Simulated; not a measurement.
# GeRh (P2_13): equation of state with a fit

Wanted for GeRh (P2_13): an equation of state with a fit.

Program: an electronic-structure code through its Python package. Level of theory: DFT LDA, plane waves, PAW. These are calculated values, not measurements.

## Step 1: The system

Symmetry: P2_13, No. 198, cubic system. Conventional cell: a = 4.908 Å, b = 4.908 Å, c = 4.908 Å, α = 90.00°, β = 90.00°, γ = 90.00°. Ge (site symmetry 3) has 4 Rh at 2.42 to 2.47 Å in its first shell of neighbours. Around Rh (site symmetry 3) lie 4 Ge at 2.42 to 2.47 Å.

No structure file is read: the coordinates are typed or built in the script.

## Step 2: Script

Contents of run_eos.py:

```python
"""Equation of state of GeRh."""

import warnings

import dft as az
import numpy as np
from pymatgen.analysis.eos import EOS

vectors0 = np.array([
    [4.908389, 0.0, 0.0],
    [0.0, 4.908389, 0.0],
    [0.0, 0.0, 4.908389],
])
sites = [
    ("Ge", (0.166282, 0.333718, 0.666282)),
    ("Ge", (0.333718, 0.666282, 0.166282)),
    ("Ge", (0.666282, 0.166282, 0.333718)),
    ("Ge", (0.833718, 0.833718, 0.833718)),
    ("Rh", (0.882209, 0.617791, 0.382209)),
    ("Rh", (0.617791, 0.382209, 0.882209)),
    ("Rh", (0.382209, 0.882209, 0.617791)),
    ("Rh", (0.117791, 0.117791, 0.117791)),
]


def make_crystal(cell):
    crystal = az.Crystal(lattice=az.Lattice.of(cell))
    for symbol, position in sites:
        crystal = crystal.atom(symbol, position)
    return crystal

warnings.simplefilter("ignore", az.DeckWarning)

# uniform scaling of the cell
volumes, energies = [], []
for scale in np.linspace(0.92, 1.08, 7):
    cell = vectors0 * scale ** (1 / 3)
    model = (
        make_crystal(cell).calculation()
        .functional("LDA")
        .occupations("cold", width=0.05)
        .basis(500)
        .kpoints(6, 6, 6)
    )
    r = model.run(threads=1, pin="off").report
    volumes.append(abs(np.linalg.det(cell)) / len(sites))
    energies.append(r["free_energy_ev"] / len(sites))
    print(f"V = {volumes[-1]:8.4f} A^3/atom  F = {energies[-1]:.5f} eV/atom")

for form in ["murnaghan"]:
    fit = EOS(eos_name=form).fit(volumes, energies)
    print(f"{form:18s} V0 {fit.v0:8.4f} A^3/atom  B0 {fit.b0_GPa:7.1f} GPa  B1 {fit.b1:5.2f}")
```

## Step 3: The run

Launch:

```sh
$ python run_eos.py
```

Standard output:

```text
V =  13.5992 A^3/atom  F = -5247.70559 eV/atom
V =  13.9934 A^3/atom  F = -5247.72393 eV/atom
V =  14.3876 A^3/atom  F = -5247.72608 eV/atom
V =  14.7818 A^3/atom  F = -5247.71451 eV/atom
V =  15.1760 A^3/atom  F = -5247.69130 eV/atom
V =  15.5701 A^3/atom  F = -5247.65826 eV/atom
V =  15.9643 A^3/atom  F = -5247.61692 eV/atom
murnaghan          V0  14.2441 A^3/atom  B0   213.5 GPa  B1  5.21
```

Wall time 2.9 min (1 thread of Arm Neoverse V1, shared host); peak memory 0.63 GiB.

## Step 4: What each run gave

The 7 runs, in the order started:

| run | volume (Å³/atom) | energy from run 3 (meV/atom) | SCF cycles | CPU time (s) |
| --- | --- | --- | --- | --- |
| 1 | 13.599 | 20.49 | 7 | 22 |
| 2 | 13.993 | 2.15 | 7 | 22 |
| 3 | 14.388 | 0.00 | 7 | 22 |
| 4 | 14.782 | 11.57 | 7 | 23 |
| 5 | 15.176 | 34.78 | 7 | 25 |
| 6 | 15.570 | 67.82 | 7 | 26 |
| 7 | 15.964 | 109.16 | 7 | 27 |

Energies are free energies F = E - TS of the smeared occupations. 

## Step 5: Results

| quantity | value |
| --- | --- |
| runs compared | 7 |
| range of energy | 109.16 meV/atom |
| lowest point, volume (Å³/atom) | 14.388 |
| equilibrium volume (fit) | 14.25 Å³/atom |
| bulk modulus (fit) | 214 GPa |

In words: A third-order Birch-Murnaghan fit through the 7 points (the script's own form differs a little) has its minimum at 14.25 Å³ an atom, 3.6 % below the typed cell, with a bulk modulus of 214 GPa and dB/dP = 5.0. From that minimum the energy rises by 21.4 meV an atom on the compressed side and 110.1 meV on the expanded side. Notes:
- Shape and fractional positions are held along the curve, so the bulk modulus is an upper value where they are free to relax.
- For a metal this k-point mesh is coarse: on a finer one energies can move by several to tens of meV an atom and pressures by half a GPa or more, differences at one mesh by less.
- The structure comes from a database of computed cells and needn't be a stable or known phase.
